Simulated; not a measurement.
# Cd3P2: one candidate structure

Where does Cd3P2 go from the start given, structure reported for this formula (Pn-3m, No. 224)?

Computed with an electronic-structure code (DFT r2SCAN, scalar-relativistic, plane waves, PAW, unless a step's input says otherwise).

**1. The structure to begin with**

Symmetry: Pn-3m, No. 224, cubic system. Conventional cell: a = 6.060 Å, b = 6.060 Å, c = 6.060 Å, α = 90.00°, β = 90.00°, γ = 90.00°. Cd (site symmetry -42m) is surrounded by 4 P at 2.62 Å. P (site symmetry -3m) is surrounded by 6 Cd at 2.62 Å.

Structure file:

```
CELL_PARAMETERS angstrom
6.06000 0.00000 0.00000
0.00000 6.06000 0.00000
0.00000 0.00000 6.06000
ATOMIC_POSITIONS crystal
Cd 0.00000 0.50000 0.50000
Cd 0.00000 0.50000 0.00000
Cd 0.50000 0.00000 0.50000
Cd 0.00000 0.00000 0.50000
Cd 0.50000 0.00000 0.00000
Cd 0.50000 0.50000 0.00000
P 0.25000 0.25000 0.25000
P 0.25000 0.75000 0.75000
P 0.75000 0.75000 0.25000
P 0.75000 0.25000 0.75000
```

**2. A first look at the start**

Contents of input.yaml:

```yaml
crystal:
  lattice:
    - [6.06, 0.0, 0.0]
    - [0.0, 6.06, 0.0]
    - [0.0, 0.0, 6.06]
  atoms:
    - { symbol: Cd, position: [0.0, 0.5, 0.5] }
    - { symbol: Cd, position: [0.0, 0.5, 0.0] }
    - { symbol: Cd, position: [0.5, 0.0, 0.5] }
    - { symbol: Cd, position: [0.0, 0.0, 0.5] }
    - { symbol: Cd, position: [0.5, 0.0, 0.0] }
    - { symbol: Cd, position: [0.5, 0.5, 0.0] }
    - { symbol: P, position: [0.25, 0.25, 0.25] }
    - { symbol: P, position: [0.25, 0.75, 0.75] }
    - { symbol: P, position: [0.75, 0.75, 0.25] }
    - { symbol: P, position: [0.75, 0.25, 0.75] }
basis:
  ecutwfc: 500
kpoints:
  mp_grid: { grid: [4, 4, 4] }
hamiltonian:
  xc: r2scan
scf:
  occupations: { method: gaussian, width: 0.1 }
  lower_state_search: "off"
output:
  forces: true
  stress: true
  eigenvalues: true
```

Run with:

```
$ dft run input.yaml --threads 1 --pin off --max-ram 2560MiB --backend cpu --events-out ev --progress --plain --runs-dir out
```

Standard output (excerpt; [...] marks lines left out):

```text
[...]
SCF converged after 8 iterations
Free energy (F): -52645.008567 eV
[...]
E sigma→0 (E₀):  -52645.005747 eV
Entropy (-TS):   -0.005640 eV (-0.564 meV/atom)
Fermi energy:    10.344607 eV
[...]
--- Forces (eV/Å), atoms counted from 1 ---
  atom   1  Cd     0.00000000     0.00000000    -0.00000000
  atom   2  Cd    -0.00000000    -0.00000000    -0.00000000
  atom   3  Cd     0.00000000     0.00000000     0.00000000
  atom   4  Cd     0.00000000     0.00000000     0.00000000
  atom   5  Cd     0.00000000     0.00000000     0.00000000
  atom   6  Cd     0.00000000     0.00000000     0.00000000
  atom   7  P      0.00000000    -0.00000000     0.00000000
  atom   8  P      0.00000000    -0.00000000    -0.00000000
[...]
--- Stress (GPa, compression-positive) ---
        4.845348       0.000000      -0.000000
       -0.000000       4.845348       0.000000
        0.000000      -0.000000       4.845348
  P = ⅓ Tr σ = 4.8453 GPa (48.453 kbar)
--- Band table (eV; the first three rows and the last of 10) ---
[...]
```

Run time: 24 s. Hardware: 1 thread of Arm Neoverse V2, shared host; peak memory 0.89 GiB.

The probe gives pressure 4.8 GPa, largest force 0.00 eV/Å, gap on this mesh none (metal). Stress or forces are large, so a loose relaxation on a coarse mesh comes first.

(Part 1 of 3 ends here.)
